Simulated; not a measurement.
# C3H12BNSi: trial inputs and their diagnosis

Aim: try 3 inputs for C3H12BNSi as typed, read how each ends, and find what has to change.

Program: an electronic-structure code, Gaussian basis. Level of theory: the settings change from run to run. These are calculated values, not measurements.

1 further run of the same task is left out (it didn't finish). Runs told in other sessions of the task aren't counted.

## (1) The geometry

The structure was relaxed beforehand with PBE0-D4 in a triple-zeta def2 set.

SMILES `BN([SiH3])C(C)C`, 18 atoms, charge 0, spin multiplicity 1.

Atoms are counted from 1 here; the program's logs count them from 0.

Bond lengths: B1–N2 1.396 Å, B1–H7 1.198 Å, B1–H8 1.199 Å, N2–Si3 1.745 Å, N2–C4 1.479 Å, Si3–H9 1.489 Å, Si3–H10 1.480 Å, Si3–H11 1.489 Å, C4–C5 1.519 Å, C4–C6 1.519 Å, C4–H12 1.099 Å, C5–H13 1.092 Å, C5–H14 1.092 Å, C5–H15 1.092 Å, C6–H16 1.092 Å, C6–H17 1.092 Å, C6–H18 1.092 Å. Angles: N2–B1–H7 118.9°, N2–B1–H8 120.6°, H7–B1–H8 120.5°, B1–N2–Si3 122.6°, B1–N2–C4 122.6°, Si3–N2–C4 114.8°, N2–Si3–H9 109.6°, N2–Si3–H10 109.6°, N2–Si3–H11 109.6°, H9–Si3–H10 110.4°, H9–Si3–H11 107.3°, H10–Si3–H11 110.4°, N2–C4–C5 111.1°, N2–C4–C6 111.1°, N2–C4–H12 107.0°, C5–C4–C6 112.3°, C5–C4–H12 107.5°, C6–C4–H12 107.5° and more.

## (2) Try 1

in.yaml

```yaml
crystal:
  periodic: [false, false, false]
  atoms:
    - {symbol: B, position_ang: [-0.163170, -1.691440, -0.760250]}
    - {symbol: N, position_ang: [0.437109, -0.640724, -0.064379]}
    - {symbol: Si, position_ang: [2.046657, -0.752051, 0.601535]}
    - {symbol: C, position_ang: [-0.241347, 0.653108, 0.165569]}
    - {symbol: C, position_ang: [-0.529213, 1.360574, -1.147090]}
    - {symbol: C, position_ang: [-1.491204, 0.474058, 1.009406]}
    - {symbol: H, position_ang: [0.447194, -2.710900, -0.909442]}
    - {symbol: H, position_ang: [-1.271659, -1.576506, -1.201694]}
    - {symbol: H, position_ang: [2.902646, 0.318932, 0.021049]}
    - {symbol: H, position_ang: [2.615226, -2.085372, 0.302955]}
    - {symbol: H, position_ang: [1.994775, -0.527775, 2.072458]}
    - {symbol: H, position_ang: [0.454620, 1.284436, 0.735633]}
    - {symbol: H, position_ang: [0.387800, 1.497787, -1.723780]}
    - {symbol: H, position_ang: [-1.228842, 0.777106, -1.749586]}
    - {symbol: H, position_ang: [-0.971663, 2.342563, -0.964240]}
    - {symbol: H, position_ang: [-1.948255, 1.442180, 1.226952]}
    - {symbol: H, position_ang: [-1.254075, -0.015589, 1.956155]}
    - {symbol: H, position_ang: [-2.224199, -0.138989, 0.480547]}
basis:
  gaussian: {orbitals: pcseg-2}
hamiltonian: {xc: {name: PBE0}, dispersion: d4}
output: {forces: true}
```

Command:

```console
$ dft run in.yaml --threads 4 --pin off --events-out ev --progress --plain --max-ram 11315MiB
```

Standard output:

```text
Functional definition: PBE0
  name "PBE0"
  cite "Adamo & Barone, J. Chem. Phys. 110, 6158 (1999) doi:10.1063/1.478522"
  cite "Perdew, Burke & Ernzerhof, Phys. Rev. Lett. 77, 3865 (1996) doi:10.1103/PhysRevLett.77.3865"
  parent pbe
  parameter a = 0.25
  parameter kappa = 0.804
  parameter beta = 0.06672455060314922
  exchange = (1 - a)*pbe_x(kappa = kappa, mu = beta*pi^2/3) + a*exact_x
  correlation = pbe_c(beta = beta)
1729 factors; their error is unknown
mean field evaluation 1: about -13331.5798 eV, gradient 7.4e1 eV
mean field evaluation 2: about -13315.9540 eV, gradient 1.1e2 eV
mean field evaluation 4: about -13343.9791 eV, gradient 6.4e0 eV
mean field evaluation 8: about -13344.0579 eV, gradient 5.9e-1 eV
mean field evaluation 16: about -13344.0583 eV, gradient 2.5e-5 eV
mean field -13344.05831160 eV, -490.3850980238 hartree, gradient 2.5e-5 eV, S^2 0.000000; 0 other end points of the search recorded, 0 dependent functions left out
the calculation of the forces begins
reference -13344.05836553 eV, -490.3851000055 hartree; 28, 28 occupied and 324, 324 virtual orbitals, 1729 factors
Total energy: -13344.42653087 eV, -490.3986298324 hartree
Atom 0 at    -0.163170    -1.691440    -0.760250 Å, force    -0.002112     0.008351     0.002932 eV/Å
Atom 1 at     0.437109    -0.640724    -0.064379 Å, force     0.011086    -0.030902    -0.008643 eV/Å
Atom 2 at     2.046657    -0.752051     0.601535 Å, force    -0.011444     0.014527     0.002116 eV/Å
Atom 3 at    -0.241347     0.653108     0.165569 Å, force     0.023616     0.017535     0.017145 eV/Å
Atom 4 at    -0.529213     1.360574    -1.147090 Å, force    -0.003978     0.019292    -0.033747 eV/Å
Atom 5 at    -1.491204     0.474058     1.009406 Å, force    -0.029213    -0.004502     0.024686 eV/Å
Atom 6 at     0.447194    -2.710900    -0.909442 Å, force    -0.010081     0.015024     0.002560 eV/Å
Atom 7 at    -1.271659    -1.576506    -1.201694 Å, force     0.018902    -0.002101     0.005665 eV/Å
Atom 8 at     2.902646     0.318932     0.021049 Å, force    -0.004687    -0.011552     0.005525 eV/Å
Atom 9 at     2.615226    -2.085372     0.302955 Å, force    -0.004383     0.009338     0.001768 eV/Å
Atom 10 at     1.994775    -0.527775     2.072458 Å, force     0.004596    -0.003462    -0.012071 eV/Å
Atom 11 at     0.454620     1.284436     0.735633 Å, force    -0.023114    -0.019938    -0.018277 eV/Å
Atom 12 at     0.387800     1.497787    -1.723780 Å, force    -0.027531    -0.004502     0.016056 eV/Å
Atom 13 at    -1.228842     0.777106    -1.749586 Å, force     0.020440     0.017743     0.018820 eV/Å
Atom 14 at    -0.971663     2.342563    -0.964240 Å, force     0.012194    -0.028847    -0.005613 eV/Å
Atom 15 at    -1.948255     1.442180     1.226952 Å, force     0.012236    -0.028512    -0.006530 eV/Å
Atom 16 at    -1.254075    -0.015589     1.956155 Å, force    -0.007840     0.013554    -0.028489 eV/Å
Atom 17 at    -2.224199    -0.138989     0.480547 Å, force     0.021313     0.018952     0.016097 eV/Å
Dipole moment:    -0.020451     0.303640     0.115062 e Å
```

It took 3.5 s on 4 threads of AMD EPYC 9R45, shared host; peak memory 1.4 GiB.

The program accepted this input and the run converged.

## (3) Try 2

in.yaml

```yaml
crystal:
  periodic: [false, false, false]
  atoms:
    - {symbol: B, position_ang: [-0.334665, -3.165039, -1.389880]}
    - {symbol: N, position_ang: [0.849474, -1.231507, -0.160423]}
    - {symbol: Si, position_ang: [3.853023, -1.441273, 1.165307]}
    - {symbol: C, position_ang: [-0.449573, 1.280181, 0.307397]}
    - {symbol: C, position_ang: [-0.994247, 2.565113, -2.129364]}
    - {symbol: C, position_ang: [-2.778426, 0.991309, 1.861623]}
    - {symbol: H, position_ang: [0.852003, -5.077511, -1.682446]}
    - {symbol: H, position_ang: [-2.394092, -2.935892, -2.263627]}
    - {symbol: H, position_ang: [5.497563, 0.604007, 0.107543]}
    - {symbol: H, position_ang: [4.836811, -3.846457, 0.550979]}
    - {symbol: H, position_ang: [3.693525, -0.981559, 3.839031]}
    - {symbol: H, position_ang: [0.775108, 2.518462, 1.491661]}
    - {symbol: H, position_ang: [0.728915, 2.832235, -3.234301]}
    - {symbol: H, position_ang: [-2.321943, 1.376660, -3.339290]}
    - {symbol: H, position_ang: [-1.780556, 4.321110, -1.752376]}
    - {symbol: H, position_ang: [-3.609632, 2.709479, 2.234414]}
    - {symbol: H, position_ang: [-2.372512, -0.049097, 3.591506]}
    - {symbol: H, position_ang: [-4.165049, -0.235418, 0.957231]}
basis:
  gaussian: {orbitals: def2-TZVP}
magnetization: {spin_polarized: true, initial_magnetization: 2}
hamiltonian: {xc: {name: B97M-V}}
scf: {lower_state_search: light}
```

The command is unchanged.

Standard output:

```text
Functional definition: B97M-V
  name "B97M-V"
  cite "Mardirossian & Head-Gordon, J. Chem. Phys. 142, 074111 (2015) doi:10.1063/1.4907719"
  cite "Becke, J. Chem. Phys. 107, 8554 (1997) doi:10.1063/1.475007"
  cite "Vydrov & Van Voorhis, J. Chem. Phys. 133, 244103 (2010) doi:10.1063/1.3521275"
  # Of w^i u^j: cxij and so on, Table III.
  parameter cx00 = 1.000
  parameter cx01 = 1.308
  parameter cx02 = 1.901
  parameter cx10 = 0.416
  parameter cx11 = 3.070
  parameter css00 = 1.000
  parameter css02 = -1.855
  parameter css10 = -5.668
  parameter css32 = -20.497
  parameter css42 = -20.364
  parameter cos00 = 1.000
  parameter cos01 = 1.573
  parameter cos03 = -6.298
  parameter cos10 = 2.535
  parameter cos32 = -6.427
  parameter b = 6.0
  parameter c = 0.01
  gx(w, u) = cx00 + cx01*u + cx02*u^2 + (cx10 + cx11*u)*w
  gss(w, u) = css00 + css02*u^2 + css10*w + (css32*w^3 + css42*w^4)*u^2
  gos(w, u) = cos00 + cos01*u + cos03*u^3 + cos10*w + cos32*w^3*u^2
  exchange = spin_sum(e_x_unif_s*gx(b97_w, b97_u_x))
  correlation = spin_sum(e_c_pw_mod_same_spin*gss(b97_w, b97_u_same))
      + integral(e_c_pw_mod_opposite_spin*gos(b97_w_opposite, b97_u_opposite)) + vv10(b, c)
1644 factors; their error is unknown
mean field evaluation 1: about -13252.3285 eV, gradient 7.3e1 eV
mean field evaluation 2: about -12887.2278 eV, gradient 1.1e2 eV
mean field evaluation 4: about -13060.4424 eV, gradient 1.2e2 eV
mean field evaluation 8: about -13291.8782 eV, gradient 5.6e0 eV
mean field evaluation 16: about -13292.6592 eV, gradient 7.7e-2 eV
mean field evaluation 32: about -13293.5008 eV, gradient 2.4e-5 eV
mean field evaluation 64: about -13292.7687 eV, gradient 3.4e0 eV
mean field evaluation 96: about -13285.8415 eV, gradient 1.5e1 eV
mean field evaluation 128: about -13288.5888 eV, gradient 1.1e1 eV
mean field evaluation 160: about -13293.4935 eV, gradient 2.5e-1 eV
mean field evaluation 192: about -13291.3055 eV, gradient 3.3e0 eV
Error: SIGTERM received: run cancelled behind 222 evaluations of the mean field
```

It took 91 s on 4 threads of AMD EPYC 9R45, shared host.

**Diagnosis.** Time ran out. The coordinates are in bohr but typed as ångström. The shortest distance is 1.94 Å (C6–H16), against 1.09 Å in the relaxed molecule. It also asks for charge 0 and multiplicity 3, another species or state than the molecule above. Cure: take the coordinates from the file in ångström, and set charge and spin to those of the species named.

## (4) Try 3

in.yaml

```yaml
crystal:
  periodic: [false, false, false]
  atoms:
    - {symbol: B, position_ang: [-0.358975, -3.721168, -1.672551]}
    - {symbol: N, position_ang: [0.961641, -1.409592, -0.141634]}
    - {symbol: Si, position_ang: [4.502646, -1.654512, 1.323376]}
    - {symbol: C, position_ang: [-0.530964, 1.436838, 0.364252]}
    - {symbol: C, position_ang: [-1.164269, 2.993264, -2.523599]}
    - {symbol: C, position_ang: [-3.280650, 1.042927, 2.220694]}
    - {symbol: H, position_ang: [0.983827, -5.963979, -2.000772]}
    - {symbol: H, position_ang: [-2.797650, -3.468314, -2.643727]}
    - {symbol: H, position_ang: [6.385821, 0.701650, 0.046307]}
    - {symbol: H, position_ang: [5.753497, -4.587819, 0.666501]}
    - {symbol: H, position_ang: [4.388506, -1.161105, 4.559408]}
    - {symbol: H, position_ang: [1.000165, 2.825759, 1.618393]}
    - {symbol: H, position_ang: [0.853161, 3.295132, -3.792316]}
    - {symbol: H, position_ang: [-2.703453, 1.709633, -3.849089]}
    - {symbol: H, position_ang: [-2.137658, 5.153639, -2.121329]}
    - {symbol: H, position_ang: [-4.286162, 3.172796, 2.699294]}
    - {symbol: H, position_ang: [-2.758965, -0.034296, 4.303540]}
    - {symbol: H, position_ang: [-4.893237, -0.305775, 1.057203]}
basis:
  gaussian: {orbitals: "6-31G*"}
hamiltonian: {xc: {name: B97M-V}}
output: {forces: true}
```

Same command.

Standard output:

```text
Functional definition: B97M-V
  name "B97M-V"
  cite "Mardirossian & Head-Gordon, J. Chem. Phys. 142, 074111 (2015) doi:10.1063/1.4907719"
  cite "Becke, J. Chem. Phys. 107, 8554 (1997) doi:10.1063/1.475007"
  cite "Vydrov & Van Voorhis, J. Chem. Phys. 133, 244103 (2010) doi:10.1063/1.3521275"
  # Of w^i u^j: cxij and so on, Table III.
  parameter cx00 = 1.000
  parameter cx01 = 1.308
  parameter cx02 = 1.901
  parameter cx10 = 0.416
  parameter cx11 = 3.070
  parameter css00 = 1.000
  parameter css02 = -1.855
  parameter css10 = -5.668
  parameter css32 = -20.497
  parameter css42 = -20.364
  parameter cos00 = 1.000
  parameter cos01 = 1.573
  parameter cos03 = -6.298
  parameter cos10 = 2.535
  parameter cos32 = -6.427
  parameter b = 6.0
  parameter c = 0.01
  gx(w, u) = cx00 + cx01*u + cx02*u^2 + (cx10 + cx11*u)*w
  gss(w, u) = css00 + css02*u^2 + css10*w + (css32*w^3 + css42*w^4)*u^2
  gos(w, u) = cos00 + cos01*u + cos03*u^3 + cos10*w + cos32*w^3*u^2
  exchange = spin_sum(e_x_unif_s*gx(b97_w, b97_u_x))
  correlation = spin_sum(e_c_pw_mod_same_spin*gss(b97_w, b97_u_same))
      + integral(e_c_pw_mod_opposite_spin*gos(b97_w_opposite, b97_u_opposite)) + vv10(b, c)
1564 factors; their error is unknown
mean field evaluation 1: about -13218.0798 eV, gradient 1.1e2 eV
mean field evaluation 2: about -12708.3192 eV, gradient 2.7e2 eV
mean field evaluation 4: about -12902.8348 eV, gradient 2.0e2 eV
mean field evaluation 8: about -13274.2783 eV, gradient 9.1e0 eV
mean field evaluation 16: about -13275.5378 eV, gradient 1.2e0 eV
mean field evaluation 32: about -13275.8749 eV, gradient 1.5e-5 eV
mean field evaluation 64: about -13275.7502 eV, gradient 1.0e0 eV
mean field evaluation 96: about -13275.5313 eV, gradient 1.8e0 eV
mean field evaluation 128: about -13274.0255 eV, gradient 8.1e0 eV
mean field evaluation 160: about -13275.5522 eV, gradient 2.0e0 eV
mean field -13275.87489748 eV, -487.8794037713 hartree, gradient 1.7e-5 eV, S^2 0.000000; 10 other end points of the search recorded, 0 dependent functions left out
the calculation of the forces begins
reference -13275.87501709 eV, -487.8794081666 hartree; 28, 28 occupied and 90, 90 virtual orbitals, 1564 factors
Total energy: -13275.87501709 eV, -487.8794081666 hartree
Atom 0 at    -0.358975    -3.721168    -1.672551 Å, force    -0.231419    -0.411965    -0.270871 eV/Å
Atom 1 at     0.961641    -1.409592    -0.141634 Å, force    -0.178442    -0.027819    -0.090210 eV/Å
Atom 2 at     4.502646    -1.654512     1.323376 Å, force     0.553023    -0.014287     0.239175 eV/Å
Atom 3 at    -0.530964     1.436838     0.364252 Å, force     1.043600     0.886905     0.830064 eV/Å
Atom 4 at    -1.164269     2.993264    -2.523599 Å, force    -0.252059     0.676131    -1.285725 eV/Å
Atom 5 at    -3.280650     1.042927     2.220694 Å, force    -1.198419    -0.195151     0.835439 eV/Å
Atom 6 at     0.983827    -5.963979    -2.000772 Å, force    -0.646734     1.166877     0.193612 eV/Å
Atom 7 at    -2.797650    -3.468314    -2.643727 Å, force     1.243948    -0.088835     0.511838 eV/Å
Atom 8 at     6.385821     0.701650     0.046307 Å, force    -0.632021    -0.776227     0.405158 eV/Å
Atom 9 at     5.753497    -4.587819     0.666501 Å, force    -0.438691     0.992756     0.215502 eV/Å
Atom 10 at     4.388506    -1.161105     4.559408 Å, force     0.019213    -0.168913    -1.066574 eV/Å
Atom 11 at     1.000165     2.825759     1.618393 Å, force    -1.407708    -1.330128    -1.174868 eV/Å
Atom 12 at     0.853161     3.295132    -3.792316 Å, force    -1.689427    -0.247297     1.045831 eV/Å
Atom 13 at    -2.703453     1.709633    -3.849089 Å, force     1.286017     1.074610     1.099875 eV/Å
Atom 14 at    -2.137658     5.153639    -2.121329 Å, force     0.806711    -1.789356    -0.338768 eV/Å
Atom 15 at    -4.286162     3.172796     2.699294 Å, force     0.829525    -1.767616    -0.393521 eV/Å
Atom 16 at    -2.758965    -0.034296     4.303540 Å, force    -0.449210     0.896161    -1.733167 eV/Å
Atom 17 at    -4.893237    -0.305775     1.057203 Å, force     1.342094     1.124154     0.977209 eV/Å
Dipole moment:     0.275765    -0.561648    -0.107198 e Å
```

It took 16 s on 4 threads of AMD EPYC 9R45, shared host.

**Diagnosis.** The run converged, but a converged run isn't a right one. The geometry is stretched to more than twice its size. The shortest distance is 2.40 Å (C5–H13), against 1.09 Å in the relaxed molecule. Its energy is no property of the relaxed molecule. To mend it, use the relaxed coordinates.

## (5) Summary

```csv
try,level,ended,cause,time
1,PBE0/pcseg-2,converged,,3.5 s
2,B97M-V/def2-TZVP,timeout,the coordinates are in bohr but typed as ångström,91 s
3,B97M-V/6-31G*,converged,the geometry is stretched to more than twice its size,16 s
```

2 converged, 1 timeout. The dangerous case is the input that converges on a wrong geometry, charge, spin, basis or grid: often only a look at the input shows it.
